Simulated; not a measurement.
# InSe: response to strain

InSe is deformed so: equal xx and yy strain of -1 %. What stress and forces result, by LAPW, PAW and all-electron datasets made for the crystal?

Computed with an electronic-structure code (DFT PBEsol, scalar-relativistic, unless a step's input says otherwise).

### Step 1. The structure to begin with

The structure is monoclinic, space group C2/m (No. 12). The conventional cell has a = 11.736 Å, b = 4.110 Å, c = 4.610 Å, α = 90.00°, β = 110.30°, γ = 90.00°. In (site symmetry m) has 3 Se at 2.58 to 2.78 Å and 1 In at 2.74 Å as nearest neighbours. Se (site symmetry m) is surrounded by 3 In at 2.58 to 2.78 Å.

Structure file:

```
CELL_PARAMETERS angstrom
5.86790 -2.05500 0.00000
5.86790 2.05500 0.00000
-1.59942 0.00000 4.32366
ATOMIC_POSITIONS crystal
In 0.88400 0.88400 0.00500
In 0.11600 0.11600 0.99500
Se 0.66000 0.66000 0.64200
Se 0.34000 0.34000 0.35800
```

Atoms are numbered in the order of the input: In1, In2, Se3, Se4.

### Step 2. The deformed structure

Space group C2/m before, C2/m after.

### Step 3. LAPW, all electrons

Contents of input.yaml:

```yaml
crystal:
  lattice:
    - [5.8092236498, -2.03445, 0.0]
    - [5.8092236498, 2.03445, 0.0]
    - [-1.5834215392, 0.0, 4.3236564064]
  atoms:
    - { symbol: In, position: [0.884, 0.884, 0.005] }
    - { symbol: In, position: [0.116, 0.116, 0.995] }
    - { symbol: Se, position: [0.66, 0.66, 0.642] }
    - { symbol: Se, position: [0.34, 0.34, 0.358] }
kpoints:
  mp_grid: { grid: [7, 7, 6] }
  band_path:
    path:
      - [0.0, 0.0, 0.0]
      - [-0.284774151, 0.284774151, 0.0]
      - [-0.715225849, -0.284774151, 0.0]
      - [-0.5, -0.5, 0.0]
      - [0.0, 0.0, 0.0]
      - [-0.5, -0.5, 0.5]
      - [-0.7454003537, -0.2545996463, 0.5]
      - [-0.2545996463, 0.2545996463, 0.5]
      - [0.0, 0.0, 0.5]
    npoints: 5
scf:
  occupations: { method: fermi_dirac, width: 0.02 }
hamiltonian:
  xc: pbesol
  pseudopotentials: { kind: all_electron, lapw: { basis_error: 0.0005 } }
output:
  forces: true
  stress: true
  eigenvalues: true
```

On the command line:

```console
$ dft run input.yaml --threads 1 --pin off --max-ram 6144MiB --backend cpu --events-out ev --progress --plain --runs-dir out
```

The log of the run:

```text
LAPW: plane waves up to 9.102 Å⁻¹, error target 5.0e-4 eV per atom; small_component_spin mean_spin; Se in spheres of 1.238 Å, 24 of its electrons in bands, Dirac shells []; In in spheres of 1.327 Å, 21 of its electrons in bands, Dirac shells []
Engine: dft
Pseudopotentials: kind: all_electron
Pseudopotential: In, LAPW, valence charge 21, Koelling and Harmon's equation, gaussian nucleus
Pseudopotential: Se, LAPW, valence charge 24, Koelling and Harmon's equation, gaussian nucleus
Functional definition: PBEsol
  exchange = pbesol_x
  correlation = pbesol_c
Crystal: 4 atoms, lattice volume = 102.199 Å³
Basis set: ecut = 315.66815363657173 eV, 1299 PW (Γ), FFT grids on a1−a2, a2, a3, exchange–correlation at level 2
Bands: 54, of which v1, the nominal top of the filled ones, is band 45 counted from 1 (44 counted from 0)
Symmetry: 4 space group operations
Space group: C2/m (ITA 12), of the structure as read, at distance tolerance 4.7e-5 Å
k-points: 88 of 294
Non-local potential: In, projectors of the file, none
Non-local potential: Se, projectors of the file, none
Initial density: superposition of atomic densities (chi_scale 0.1, normalization cell, long waves kept (reshape's long-wave potential 0.04 eV rms))
Initial wavefunctions: plane waves of lowest kinetic energy (no species holds an atomic orbital)
Functional: x = pbesol(κ = 0.804, μ = 0.12345679012345678), c = pbesol(β = 0.046)
iter 1 solved again at ethr=1.52e-3 eV; its pass at ethr=1.00e-1 eV (dr2=1.37e0 eV) is discarded
SCF iter   1: F=—  HF=-452110.984824 eV  |F-HF|=—  |Δ(HF+E_count)|=         —  Δρ=2.67e-2  dr2=1.37e0  ethr=1.52e-3  ⟨swp⟩=2.0  Hψ=29973  notcnv=0
preconditioner: auto → Resta (q_TF=auto, 2.671 Å⁻¹)  ε∞=3.3  [insulator: Δε(μ)=1.240 eV  Ē_g=14.966 eV  σ=0.020 eV  W_gap=1.00  n_scr=32 (ndim 8)  ℏωp=22.6 eV  f_vac=0.042  D(μ)=0.00/eV (n_scr^D=0)  ε∞_Penn≈3.3]
SCF iter   2: F=—  HF=-452110.564683 eV  |F-HF|=—  |Δ(HF+E_count)|=   4.20e-1  Δρ=1.27e-2  dr2=2.31e-1  ethr=1.52e-3  ⟨swp⟩=2.3  Hψ=14492  notcnv=0  defer=1
SCF iter   3: F=—  HF=-452110.520116 eV  |F-HF|=—  |Δ(HF+E_count)|=   4.46e-2  Δρ=5.77e-3  dr2=4.72e-2  ethr=2.57e-4  ⟨swp⟩=2.0  Hψ=14470  notcnv=0
iter 4 solved again at ethr=2.08e-6 eV; its pass at ethr=5.25e-5 eV (dr2=1.87e-3 eV) is discarded
SCF iter   4: F=—  HF=-452110.514913 eV  |F-HF|=—  |Δ(HF+E_count)|=         —  Δρ=1.30e-3  dr2=1.87e-3  ethr=2.08e-6  ⟨swp⟩=2.0  Hψ=24160  notcnv=0
the basis was enlarged: its passes take 687.4 KiB over the memory plan, 1 of 1 planned eigensolver slots
SCF iter   5: F=—  HF=-452110.514016 eV  |F-HF|=—  |Δ(HF+E_count)|=   8.97e-4  Δρ=3.05e-4  dr2=9.99e-5  ethr=2.08e-6  ⟨swp⟩=2.1  Hψ=13715  notcnv=0
SCF iter   6: F=—  HF=-452110.514100 eV  |F-HF|=—  |Δ(HF+E_count)|=   8.45e-5  Δρ=7.97e-5  dr2=7.02e-6  ethr=1.11e-7  ⟨swp⟩=3.0  Hψ=14219  notcnv=0
SCF iter   7: F=—  HF=-452110.514101 eV  |F-HF|=—  |Δ(HF+E_count)|=   1.27e-6  Δρ=4.08e-5  dr2=2.17e-6  ethr=7.80e-9  ⟨swp⟩=3.0  Hψ=13981  notcnv=0
SCF iter   8: F=—  HF=-452110.514103 eV  |F-HF|=—  |Δ(HF+E_count)|=   1.64e-6  Δρ=1.32e-5  dr2=2.37e-7  ethr=2.41e-9  ⟨swp⟩=3.0  Hψ=14243  notcnv=0
SCF iter   9: F=-452110.514103 eV  HF=-452110.514103 eV  |F-HF|=4.19e-9  |Δ(HF+E_count)|=   1.73e-7  Δρ=3.94e-6  dr2=2.32e-8  ethr=2.64e-10  ⟨swp⟩=3.0  Hψ=14241  notcnv=0
SCF 1 converged in 9 iterations: F = -452110.514103 eV  dr2 = 2.32e-8
NSCF: frozen V_eff on 41 k-points
SCF converged after 9 iterations
Free energy (F): -452110.514103 eV
Harris-Foulkes:  -452110.514103 eV  (|F-HF|=4.19e-9)
Internal energy: -452110.514103 eV  (E = F + TS)
E sigma→0 (E₀):  -452110.514103 eV
Fermi energy:    11.095115 eV
--- Per-component energies (eV) ---
  E_band       = -4300.304353
  E_kinetic    = 471079.566133
  E_xc         = -13260.368252
  E_electrostatic = -909929.711985  (all electrons and nuclei)
  E_smearing   = -0.000000  (= −TS)
  E_closure    = 0.000000  (closes the sum)
  E_atoms      = -452095.124779  (free atoms, spherical and without spin; not in F)
  Σ components = -452110.514103   (vs F -452110.514103, Δ=0.00e0)
  Basis errors (estimates in eV, not in F): energy 2.3e-4 per atom: plane waves 2.1e-4 (1.2e-4 summed), levels above the bands 6.2e-171, relativity 1.2e-8, radial functions 2.3e-5, core shells 6.4e-7; eigenvalues (radial functions only) 4.5e-7; not estimated: angular momenta, meshes, grids; target (lapw.basis_error) 5.0e-4; muffin-tin radii Se 1.238 Å, In 1.327 Å
--- Forces (eV/Å), atoms counted from 1 ---
  atom   1  In    -0.16553868     0.00000000     0.54785956
  atom   2  In     0.16553868     0.00000000    -0.54785956
  atom   3  Se    -0.74375525     0.00000000    -0.11616882
  atom   4  Se     0.74375525     0.00000000     0.11616882
  max |Σ_I F_I| component: 0.00e0 eV/Å
--- Stress (GPa, compression-positive) ---
        3.767955       0.000000       2.337761
        0.000000      -0.424919       0.000000
        2.337761       0.000000       0.148558
  P = ⅓ Tr σ = 1.1639 GPa (11.639 kbar)
--- Band table (eV; the first three rows and the last of 88) ---
  k-point 0: bands = ["-196.5029", "-196.5029", "-136.1923", "-136.1923", "-136.1576", "-136.1576", "-136.1525", "-136.1525", "-104.4265", "-104.4240", "-62.9693", "-62.9667", "-62.9654", "-62.9646", "-62.9404", "-62.9071", "-36.6234", "-36.6229", "-36.6128", "-36.6121", "-36.6103", "-36.6098", "-36.5843", "-36.5836", "-36.5818", "-36.5815", "-4.1026", "-4.0576", "-3.7227", "-3.6957", "-3.6466", "-3.6422", "-3.6191", "-3.5526", "-3.5295", "-3.3709", "-2.9701", "-0.8612", "5.8424", "6.4130", "6.5547", "7.7207", "8.3003", "8.7494", "9.4707", "13.4887", "14.0296", "14.9315", "15.2535", "15.8567", "15.9624", "17.6524", "19.2283", "20.5148"]
  k-point 1: bands = ["-196.5029", "-196.5029", "-136.1923", "-136.1923", "-136.1576", "-136.1576", "-136.1525", "-136.1525", "-104.4265", "-104.4240", "-62.9693", "-62.9667", "-62.9654", "-62.9646", "-62.9404", "-62.9071", "-36.6234", "-36.6229", "-36.6127", "-36.6122", "-36.6102", "-36.6098", "-36.5843", "-36.5837", "-36.5818", "-36.5815", "-4.1093", "-4.0589", "-3.7235", "-3.6871", "-3.6474", "-3.6458", "-3.6206", "-3.5417", "-3.5289", "-3.3709", "-2.8374", "-1.0017", "5.2435", "6.1277", "6.7038", "8.2492", "8.4158", "9.4932", "9.5297", "13.0836", "13.1378", "14.7100", "15.0246", "16.0962", "17.0986", "17.6571", "18.4910", "19.7917"]
  k-point 2: bands = ["-196.5029", "-196.5029", "-136.1923", "-136.1923", "-136.1576", "-136.1576", "-136.1525", "-136.1525", "-104.4265", "-104.4240", "-62.9693", "-62.9667", "-62.9654", "-62.9646", "-62.9404", "-62.9071", "-36.6234", "-36.6228", "-36.6127", "-36.6122", "-36.6102", "-36.6099", "-36.5841", "-36.5838", "-36.5817", "-36.5815", "-4.1183", "-4.0616", "-3.7253", "-3.6756", "-3.6523", "-3.6452", "-3.6243", "-3.5278", "-3.5264", "-3.3697", "-2.4655", "-1.3856", "4.4955", "5.5360", "7.4765", "8.7277", "9.1259", "9.5584", "10.1488", "12.1422", "12.4500", "14.0981", "15.0840", "16.7057", "16.9192", "17.3296", "18.3813", "19.7614"]
  k-point 87: bands = ["-196.5029", "-196.5029", "-136.1923", "-136.1923", "-136.1576", "-136.1576", "-136.1525", "-136.1525", "-104.4265", "-104.4240", "-62.9695", "-62.9666", "-62.9654", "-62.9646", "-62.9400", "-62.9076", "-36.6237", "-36.6226", "-36.6129", "-36.6121", "-36.6102", "-36.6098", "-36.5840", "-36.5839", "-36.5817", "-36.5815", "-4.1609", "-3.8689", "-3.8538", "-3.7959", "-3.7087", "-3.6169", "-3.6132", "-3.5774", "-3.4509", "-3.3448", "-2.1281", "-1.3948", "4.1866", "5.1161", "7.5384", "8.0044", "9.2755", "9.3619", "10.3494", "12.5544", "13.7662", "13.8544", "15.0522", "16.3422", "16.9331", "17.4945", "18.4316", "19.2533"]
```

It took 3.2 min on 1 thread of Arm Neoverse V1, shared host; peak memory 1.1 GiB.

In short: pressure 1.16 GPa; gap 0.92 eV; largest force 0.753 eV/Å.

### Step 4. Frozen-core PAW

Contents of input.yaml:

```yaml
crystal:
  lattice:
    - [5.8092236498, -2.03445, 0.0]
    - [5.8092236498, 2.03445, 0.0]
    - [-1.5834215392, 0.0, 4.3236564064]
  atoms:
    - { symbol: In, position: [0.884, 0.884, 0.005] }
    - { symbol: In, position: [0.116, 0.116, 0.995] }
    - { symbol: Se, position: [0.66, 0.66, 0.642] }
    - { symbol: Se, position: [0.34, 0.34, 0.358] }
kpoints:
  mp_grid: { grid: [7, 7, 6] }
scf:
  occupations: { method: fermi_dirac, width: 0.02 }
hamiltonian:
  xc: pbesol
  pseudopotentials: { kind: paw }
output:
  forces: true
  stress: true
  eigenvalues: true
  efg: { contact_densities: true }
```

On the command line:

```console
$ dft run input.yaml --threads 1 --pin off --max-ram 6144MiB --backend cpu --events-out ev --progress --plain --runs-dir out
```

The log of the run:

```text
In: output.efg is read without spin–orbit coupling, which moves field gradients at and beside such atoms by some per cent and up to a factor of two; PAW files take it under magnetization.noncollinear and magnetization.spin_orbit
[... 1 set-up line as earlier in the session ...]
Pseudopotentials: kind: paw
Pseudopotential: In, paw, valence charge 13, recommended cutoff 420 eV (normal)
Pseudopotential: Se, paw, valence charge 16, recommended cutoff 420 eV (normal)
[... 3 set-up lines as earlier in the session ...]
Crystal: 4 atoms, lattice volume = 102.199 Å³
Basis set: ecut = 420 eV, 2019 PW (Γ), exchange–correlation on 90×90×64 points (8 copies of the dense FFT grid, shifted against one another)
Bands: 35, of which v1, the nominal top of the filled ones, is band 29 counted from 1 (28 counted from 0)
[... 2 set-up lines as earlier in the session ...]
k-points: 88 of 294
Non-local potential: In, projectors of the file, l = 0: 2, l = 1: 2, l = 2: 2, l = 3: 2
Non-local potential: Se, projectors of the file, l = 0: 2, l = 1: 2, l = 2: 3, l = 3: 1
PAW form: soft (Blöchl's): semilocal exchange-correlation on the pseudo side does not see the compensation charge
PAW frozen core: In, regenerated for the run's functional, and the local potential with it (the file was generated under x = pbe(κ = 0.804, μ = 0.2195149727645171), c = pbe(β = 0.06672455060314922))
PAW frozen core: Se, regenerated for the run's functional, and the local potential with it (the file was generated under x = pbe(κ = 0.804, μ = 0.2195149727645171), c = pbe(β = 0.06672455060314922))
PAW one-centre angular grid: In, 590 points (default); XC on 64 Gauss nodes
PAW one-centre angular grid: Se, 590 points (default); XC on 64 Gauss nodes
Initial density: superposition of atomic densities (neutral atoms: chi_scale 0, normalization atom), corrected by the library's trained network
Initial wavefunctions: pseudopotential atomic-orbital guess
[... 1 set-up line as earlier in the session ...]
SCF iter   1: F=—  HF=-21901.010185 eV  |F-HF|=—  |Δ(HF+E_count)|=         —  Δρ=3.79e-3  dr2=1.93e-2  ethr=1.77e-3  ⟨swp⟩=7.1  Hψ=13336  notcnv=0  defer=1
preconditioner: auto → Resta (q_TF=auto, 2.482 Å⁻¹)  ε∞=3.6  [insulator: Δε(μ)=0.941 eV  Ē_g=13.983 eV  σ=0.020 eV  W_gap=1.00  n_scr=32 (ndim 8)  ℏωp=22.6 eV  f_vac=0.013  D(μ)=0.00/eV (n_scr^D=0)  ε∞_Penn≈3.6]
SCF iter   2: F=—  HF=-21901.003660 eV  |F-HF|=—  |Δ(HF+E_count)|=   6.53e-3  Δρ=1.51e-3  dr2=2.70e-3  ethr=3.33e-5  ⟨swp⟩=3.0  Hψ=6639  notcnv=0  defer=142
SCF iter   3: F=—  HF=-21901.003113 eV  |F-HF|=—  |Δ(HF+E_count)|=   5.47e-4  Δρ=4.29e-4  dr2=2.15e-4  ethr=4.65e-6  ⟨swp⟩=2.0  Hψ=4969  notcnv=0  defer=54
automatic band count: iteration 3 solves 34 bands in place of 35: the levels show a gap, and the empty bands left out lie too high to hold charge; the band table lists the bands solved (type scf.n_extra_bands for more)
SCF iter   4: F=—  HF=-21901.003137 eV  |F-HF|=—  |Δ(HF+E_count)|=   2.42e-5  Δρ=1.53e-4  dr2=2.56e-5  ethr=3.71e-7  ⟨swp⟩=2.0  Hψ=3527  notcnv=0  defer=54
SCF iter   5: F=—  HF=-21901.003142 eV  |F-HF|=—  |Δ(HF+E_count)|=   4.77e-6  Δρ=3.20e-5  dr2=1.25e-6  ethr=4.41e-8  ⟨swp⟩=3.0  Hψ=5480  notcnv=0  defer=54
SCF iter   6: F=-21901.003143 eV  HF=-21901.003143 eV  |F-HF|=1.24e-8  |Δ(HF+E_count)|=   6.75e-7  Δρ=7.90e-6  dr2=8.66e-8  ethr=1.72e-10  ⟨swp⟩=5.5  Hψ=12860  notcnv=0
SCF 1 converged in 6 iterations: F = -21901.003143 eV  dr2 = 8.66e-8
SCF converged after 6 iterations
Free energy (F): -21901.003143 eV
Harris-Foulkes:  -21901.003143 eV  (|F-HF|=1.24e-8)
Internal energy: -21901.003143 eV  (E = F + TS)
E sigma→0 (E₀):  -21901.003143 eV
Fermi energy:    9.124639 eV
--- Per-component energies (eV) ---
  E_band       = -821.646549
  E_kinetic    = 724.116390
  E_local      = -7255.721610  (includes V_loc(G=0)·N_el)
  E_nonlocal   = -448.372363
  E_hartree    = 3362.140856
  E_xc         = -634.100270
  E_vxc        = -396.551561  (∫ρ·V_xc dr)
  E_paw        = -11903.460014  (= ΣΔE_a)
  E_vpaw       = -169.399560  (= ΣTr[D̂ρ^β])
  E_aug_tail   = -0.001136  (compensation charges beyond the density's cutoff)
  E_ewald      = -5748.093703
  E_core_change = 2.488706  (= ΣΔE_core)
  E_smearing   = -0.000000  (= −TS)
  E_closure    = -0.000000  (closes the sum)
  Σ components = -21901.003143   (vs F -21901.003143, Δ=0.00e0)
--- Forces (eV/Å), atoms counted from 1 ---
  atom   1  In    -0.16617835     0.00000000     0.54836574
  atom   2  In     0.16617835     0.00000000    -0.54836574
  atom   3  Se    -0.74385760     0.00000000    -0.11492242
  atom   4  Se     0.74385760     0.00000000     0.11492242
  max |Σ_I F_I| component: 1.11e-16 eV/Å
--- Stress (GPa, compression-positive) ---
        3.757876       0.000000       2.339062
        0.000000      -0.435897       0.000000
        2.339062       0.000000       0.139077
  P = ⅓ Tr σ = 1.1537 GPa (11.537 kbar)
--- PAW observables at the nuclei: V_zz in 10²¹ V/m², potentials from the cell's mean, atoms counted from 1 ---
  atom   1  In V_zz =   -18.533736   η = 0.0754   by run symmetry: allowed
            electrostatic potential = -7937.638242 V   contact ρ = 1131374.169948 e/Å³
  atom   2  In V_zz =   -18.533736   η = 0.0754   by run symmetry: allowed
            electrostatic potential = -7937.638242 V   contact ρ = 1131374.169948 e/Å³
  atom   3  Se V_zz =    +7.344953   η = 0.2552   by run symmetry: allowed
            electrostatic potential = -4711.698071 V   contact ρ = 262403.356103 e/Å³
  atom   4  Se V_zz =    +7.344953   η = 0.2552   by run symmetry: allowed
            electrostatic potential = -4711.698071 V   contact ρ = 262403.356103 e/Å³
--- Band table (eV; the first three rows and the last of 88) ---
  k-point 0: bands = ["-38.6077", "-38.6071", "-38.5963", "-38.5957", "-38.5937", "-38.5932", "-38.5657", "-38.5651", "-38.5632", "-38.5629", "-6.0699", "-6.0236", "-5.6907", "-5.6666", "-5.6181", "-5.6136", "-5.5900", "-5.5206", "-5.4968", "-5.3373", "-4.9399", "-2.8306", "3.8723", "4.4433", "4.5842", "5.7502", "6.3301", "6.7801", "7.5006", "11.5180", "12.0591", "12.9608", "13.2823", "13.8868"]
  k-point 1: bands = ["-38.6077", "-38.6071", "-38.5963", "-38.5957", "-38.5937", "-38.5932", "-38.5657", "-38.5651", "-38.5632", "-38.5629", "-6.0767", "-6.0249", "-5.6915", "-5.6581", "-5.6188", "-5.6173", "-5.5915", "-5.5094", "-5.4962", "-5.3373", "-4.8073", "-2.9712", "3.2739", "4.1574", "4.7334", "6.2788", "6.4456", "7.5238", "7.5596", "11.1130", "11.1672", "12.7391", "13.0546", "14.1260"]
  k-point 2: bands = ["-38.6077", "-38.6071", "-38.5963", "-38.5958", "-38.5936", "-38.5933", "-38.5656", "-38.5652", "-38.5631", "-38.5629", "-6.0859", "-6.0276", "-5.6934", "-5.6468", "-5.6238", "-5.6166", "-5.5951", "-5.4951", "-5.4937", "-5.3361", "-4.4355", "-3.3551", "2.5262", "3.5656", "5.5062", "6.7575", "7.1552", "7.5883", "8.1793", "10.1719", "10.4799", "12.1273", "13.1134", "14.7352"]
  k-point 87: bands = ["-38.6079", "-38.6068", "-38.5964", "-38.5957", "-38.5937", "-38.5932", "-38.5655", "-38.5654", "-38.5631", "-38.5629", "-6.1279", "-5.8364", "-5.8216", "-5.7637", "-5.6795", "-5.5886", "-5.5844", "-5.5478", "-5.4182", "-5.3108", "-4.0984", "-3.3641", "2.2165", "3.1464", "5.5680", "6.0340", "7.3053", "7.3918", "8.3796", "10.5836", "11.7956", "11.8842", "13.0823", "14.3711"]
```

Wall time 22 s (1 thread of Arm Neoverse V1, shared host); peak memory 0.57 GiB.

This run gives: pressure 1.15 GPa; gap on the k mesh 0.96 eV; largest force 0.753 eV/Å; Vzz In1 -18.53 (η = 0.08), Se3 7.34 (η = 0.26) (10²¹ V/m²).

(Continued in part 2 of 2.)
